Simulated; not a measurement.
# RbMg3 and its elements: formation energy from the elements from a Python script

Is RbMg3 stable against its elements? The task is a formation energy from the elements, for RbMg3 and its elements.

The COD entry's cell or inner coordinates are ideal or old and differ from later refinements, so a difference from it is no clean test against experiment.

All numbers are computed with the Python package of the program. Level of theory: DFT LDA, plane waves, PAW.

**Experimental background.**

Magnesium, hexagonal close-packed (P6₃/mmc)

Q: What is the spacing of the hexagonal planes?
A: STEM fringes in the Mg layers of a Mg/Co multilayer give c/2 = 0.26 ± 0.01 nm, matching bulk Mg [3]. This agrees with the hexagonal close-packed structure but is too coarse to test a computed c.

Q: How stiff is it?
A: Nanoindentation of a diamond-polished polycrystal gives a Young modulus of 38 ± 2 GPa [2], below the usual 45 GPa or so.

Q: How well does it conduct?
A: At room temperature, a film on glass has a resistivity of 5.69 ± 0.06 μΩ cm, above the usual 4.4 μΩ cm or so, probably because of surface oxide or impurities [1]. Phonons and defects supply all of this, so a static, perfect crystal would show none.

Q: What do core-level spectra show?
A: XPS of an argon-sputtered film puts Mg 2p at 48.7 eV [6], a doubtful value about 1 eV below the usual one. In ball-milled Mg(B₃H₈)₂–MgH₂, a small, broad X-ray absorption peak near 1300 eV is assigned to metallic Mg at the surface [5].

Q: How does its deposition compare with sodium's?
A: In tetrahydrofuran, cyclic voltammetry places Mg deposition 0.57 V above that of Na [4], which is not a difference of standard potentials.

Sources

[1] "The highly tunable Mg-Ni-H switchable mirror system" (2005, arXiv:cond-mat/0503147)
[2] "Enhancing Magnesium Bioactivity for Biomedical Applications: Effects of Laser Texturing and Sandblasting on Surface Properties" (2024, doi:10.3390/ma17204978)
[3] "Investigation of the thermal stability of Mg/Co periodic multilayers for EUV applications" (2011, arXiv:1112.1292)
[4] "Magnesium-Sodium Hybrid Battery With High Voltage, Capacity and Cyclability" (2018, doi:10.3389/fchem.2018.00611)
[5] "Thermal Conversion of Unsolvated Mg(B3H8)2 to BH4– in the Presence of MgH2" (2021, doi:10.1021/acsaem.1c00159)
[6] "Destabilized Passivation Layer on Magnesium-Based Intermetallics as Potential Anode Active Materials for Magnesium Ion Batteries" (2019, doi:10.3389/fchem.2019.00007)

Compared below:

From “Thermoelastic equation of state and melting of Mg metal at high pressure and high temperature”, 2019, arxiv:1909.00645, for a powder of Mg at 300 K: lattice constant a 3.209 ± 0.002 Å; lattice constant c 5.211 ± 0.003 Å.

The results are compared with them further down.

**1. The system**

RbMg3 P6_3/mmc: The structure is hexagonal, space group P6_3/mmc (No. 194). Conventional cell: a = 8.564 Å, b = 8.564 Å, c = 5.014 Å, α = 90.00°, β = 90.00°, γ = 120.00°. Rb (site symmetry -6m2) is surrounded by 12 Mg at 4.03 to 4.34 Å. Around Mg (site symmetry mm2) lie 6 Mg at 3.08 to 3.10 Å.

Rb Im-3m: It takes space group Im-3m (No. 229, cubic). Conventional cell: a = 5.605 Å, b = 5.605 Å, c = 5.605 Å, α = 90.00°, β = 90.00°, γ = 90.00°.

Mg P6_3/mmc: Symmetry: P6_3/mmc, No. 194, hexagonal system. The conventional cell has a = 3.209 Å, b = 3.209 Å, c = 5.210 Å, α = 90.00°, β = 90.00°, γ = 120.00°. Mg (site symmetry -6m2) is surrounded by 12 Mg at 3.20 to 3.21 Å.

The script holds or builds the structure itself.

**2. Script**

formation_rbmg3.py

```python
'''Heat of formation of RbMg3 at zero temperature, after relaxing cells and atoms.'''

from collections import Counter
import warnings

import dft as az
from ase import Atoms
import numpy as np


def ground_state(name, crystal):
    calc = (
        crystal.calculation()
        .functional('LDA')
        .scf(tolerance=1e-07, extra_bands=16)
        .basis(520)
        .kpoints(spacing=0.3)
        .occupations('gaussian', width=0.05)
        .stress()
    )
    calc = calc.relax(force_tolerance=0.02, cell=True)
    return calc.run(threads=1, backend='cpu')


def counts(outcome):
    return Counter(site.symbol for site in outcome.lattice.sites)

def formation_energy(outcome, mu):
    n = counts(outcome)
    return (outcome.report['energy_sigma0_ev'] - sum(k * mu[element] for element, k in n.items())) / sum(n.values())


def volume_per_atom(outcome):
    return abs(np.linalg.det(outcome.lattice.cell_ang)) / len(outcome.lattice.sites)

warnings.simplefilter('ignore')

phases = {}
rbmg3 = (
    az.Lattice.from_parameters(8.563787, 8.563787, 5.01369, alpha=90, beta=90, gamma=120)
    .space_group(194)
    .atom('Rb', (1 / 3, 2 / 3, 0.75))
    .atom('Mg', (0.241229, 0.120615, 0.75))
)
phases['RbMg3'] = rbmg3
rb = (
    az.Lattice.bcc(5.605)
    .space_group(229)
    .atom('Rb', (0.0, 0.0, 0.0))
    .primitive()
)
phases['Rb'] = rb
atoms = Atoms(
    ['Mg', 'Mg'],
    scaled_positions=[
        (1 / 3, 2 / 3, 0.25),
        (2 / 3, 1 / 3, 0.75),
    ],
    cell=[
        (3.2093, 0.0, 0.0),
        (-1.60465, 2.779335, 0.0),
        (0.0, 0.0, 5.2103),
    ],
    pbc=True,
)
mg = az.Crystal.from_ase(atoms)
phases['Mg'] = mg

done = {name: ground_state(name, crystal) for name, crystal in phases.items()}

# energy of one atom in its reference phase
references = {'Rb': 'Rb', 'Mg': 'Mg'}
mu = {element: done[name].report['energy_sigma0_ev'] / len(done[name].lattice.sites) for element, name in references.items()}

target = done['RbMg3']
heat = formation_energy(target, mu)
n = counts(target)
print('cell content:', dict(n), ' volume', round(volume_per_atom(target), 3), 'A^3/atom')
print('formation energy', round(heat, 4), 'eV/atom,', round(heat * sum(n.values()), 4), 'eV per cell')
print('bound against the elements' if heat < 0 else 'unbound against the elements')
```

**3. The calls as engine input**

The engine receives this input (first run):

```yaml
crystal:
  lattice:
    a: 8.563787
    b: 8.563787
    c: 5.01369
    alpha: 90.0
    beta: 90.0
    gamma: 120.0
  space_group: 194
  atoms:
    - { symbol: Rb, position: [0.3333333333333333, 0.6666666666666666, 0.75] }
    - { symbol: Mg, position: [0.241229, 0.120615, 0.75] }
basis:
  ecutwfc: 520.0
kpoints:
  mp_grid:
    kspacing: 0.3
hamiltonian:
  xc: lda
scf:
  n_extra_bands: 16
  convergence:
    dr2_threshold: 1.0e-07
  occupations:
    method: gaussian
    width: 0.05
relax:
  f_tol: 0.02
  cell: {}
output:
  stress: true
```

**4. The run**

Started as:

```bash
python formation_rbmg3.py
```

Log:

```text
cell content: {<Element.RB: 'Rb'>: 2, <Element.MG: 'Mg'>: 6}  volume 36.391 A^3/atom
formation energy 0.241 eV/atom, 1.9278 eV per cell
unbound against the elements
```

It took 56 s on 1 thread of Arm Neoverse V2, shared host; peak memory 0.62 GiB.

**5. Inputs of later runs**

The engine's inputs for the other runs:

Run 2, against run 1:

```diff
@@ -3,7 +3,3 @@
-    a: 8.563787
-    b: 8.563787
-    c: 5.01369
-    alpha: 90.0
-    beta: 90.0
-    gamma: 120.0
-  space_group: 194
+    bravais: bcc
+    a: 5.605
+  space_group: 229
@@ -11,2 +7,2 @@
-    - { symbol: Rb, position: [0.3333333333333333, 0.6666666666666666, 0.75] }
-    - { symbol: Mg, position: [0.241229, 0.120615, 0.75] }
+    - { symbol: Rb, position: [0.0, 0.0, 0.0] }
+  reduce_to_primitive: true
```

Run 3, against run 1:

```diff
@@ -3,7 +3,3 @@
-    a: 8.563787
-    b: 8.563787
-    c: 5.01369
-    alpha: 90.0
-    beta: 90.0
-    gamma: 120.0
-  space_group: 194
+    - [3.2093, 0.0, 0.0]
+    - [-1.60465, 2.779335, 0.0]
+    - [0.0, 0.0, 5.2103]
@@ -11,2 +7,2 @@
-    - { symbol: Rb, position: [0.3333333333333333, 0.6666666666666666, 0.75] }
-    - { symbol: Mg, position: [0.241229, 0.120615, 0.75] }
+    - { symbol: Mg, position: [0.3333333333333333, 0.6666666666666666, 0.25] }
+    - { symbol: Mg, position: [0.6666666666666666, 0.3333333333333333, 0.75] }
```

**6. The engine's runs**

From the records of these 3 runs:

| run | system | space group at the end | energy (eV/atom) | from the elements (meV/atom) | final volume (Å³/atom) | pressure (GPa) | SCF cycles in all | CPU time (s) |
| --- | --- | --- | --- | --- | --- | --- | --- | --- |
| 1 | RbMg3 (8 atoms) | P6_3/mmc | -2218.6546 | 241.0 | 36.39 | -0.02 | 42 | 47 |
| 2 | Rb (1 atom) | Im-3m | -3170.7335 | 0.0 | 78.54 | -0.01 | 19 | 3.8 |
| 3 | Mg (2 atoms) | P6_3/mmc | -1901.6163 | 0.0 | 21.65 | 0.00 | 17 | 4.3 |

Energies are extrapolated to zero smearing width, as in the script. Totals carry meaning only in balanced differences at one level of theory.

**7. How the relaxation of run 2 went**

The steps of the relaxation:

| step | energy from step 1 (eV/cell) | largest force component (eV/Å) | pressure (GPa) | volume (Å³) |
| --- | --- | --- | --- | --- |
| 1 | 0.0000 | 0.0000 | -0.33 | 88.04 |
| 2 | -0.0019 | 0.0000 | -0.31 | 87.11 |
| 3 | -0.0108 | 0.0000 | 0.08 | 76.62 |
| 4 | -0.0111 | 0.0000 | -0.01 | 78.54 |
| 5 | -0.0111 | 0.0000 | -0.01 | 78.54 |

Step 1 is the start. Step 5 repeats the geometry before it on a plane-wave basis chosen anew for that cell, so its energy need not be comparable with the rows above.

Lengths and angles in the start's conventional setting:

|  | before | after | change |
| --- | --- | --- | --- |
| a (Å) | 5.605 | 5.396 | -3.7 % |
| b (Å) | 5.605 | 5.396 | -3.7 % |
| c (Å) | 5.605 | 5.396 | -3.7 % |
| volume (Å³/atom) | 88.04 | 78.54 | -10.8 % |
| shortest distance (Å) | 4.854 | 4.673 | -3.7 % |
| space group (0.01 Å) | Im-3m | Im-3m | same |

Forces and stress were held to the start's 48 operations: a distortion of lower symmetry was not tested.

**8. Path of the relaxation of run 3**

The steps of the relaxation:

| step | E - E(step 1) (eV/cell) | largest force component (eV/Å) | pressure (GPa) | volume (Å³) |
| --- | --- | --- | --- | --- |
| 1 | 0.0000 | 0.0000 | -2.44 | 46.47 |
| 2 | -0.0245 | 0.0000 | -0.57 | 43.95 |
| 3 | -0.0257 | 0.0000 | 0.06 | 43.24 |
| 4 | -0.0257 | 0.0000 | 0.00 | 43.31 |
| 5 | -0.0257 | 0.0000 | 0.00 | 43.31 |

Step 1 is the start. Step 5 repeats the geometry before it on a plane-wave basis chosen anew for that cell, so its energy need not be comparable with the rows above.

|  | before | after | change |
| --- | --- | --- | --- |
| a (Å) | 3.209 | 3.130 | -2.5 % |
| b (Å) | 3.209 | 3.130 | -2.5 % |
| c (Å) | 5.210 | 5.104 | -2.0 % |
| volume (Å³/atom) | 23.24 | 21.65 | -6.8 % |
| shortest distance (Å) | 3.197 | 3.127 | -2.2 % |
| space group (0.01 Å) | P6_3/mmc | P6_3/mmc | same |

The run keeps the 24 symmetry operations of the start, so it could not have lowered the symmetry.

**9. Summary of results**

```
                                 quantity         value
                            runs compared             3
energy of RbMg3 (run 1) from the elements  241 meV/atom
```

**Reading.** No cell tried lies below the elements: the best, RbMg3, is 241 meV/atom above them. Temperature and entropy of mixing are left out. In run 2, over 3 moves the cell shrank by 10.8 % in volume, and the space group stayed Im-3m. Measured lattice constant a of Mg: 3.209 Å (300 K; powder; quoted in “Thermoelastic equation of state and melting of Mg metal at high pressure and high temperature”, 2019, arxiv:1909.00645). This calculation gives 3.130 Å (-2.5 %). Measured lattice constant c of Mg: 5.211 Å (300 K; powder; quoted in “Thermoelastic equation of state and melting of Mg metal at high pressure and high temperature”, 2019, arxiv:1909.00645). This calculation gives 5.104 Å (-2.1 %). 2 values of this kind are on record (5.211 to 5.213 Å); this one was drawn at random, those with a stated uncertainty first. That is the cell relaxed with LDA, without thermal expansion or zero-point motion. In run 3, the volume shrank by 6.8 % over 3 moves, and the space group stayed P6_3/mmc. Notes:
- The program warned that this SCF threshold is loose for forces or stresses.
- The compound is the structure given, not necessarily its lowest; energies are at zero temperature, with no correction for gases. A semilocal functional's error on such energies is often 0.05 to 0.1 eV an atom, and 0.1 to 0.3 eV against gases such as O2 or F2.
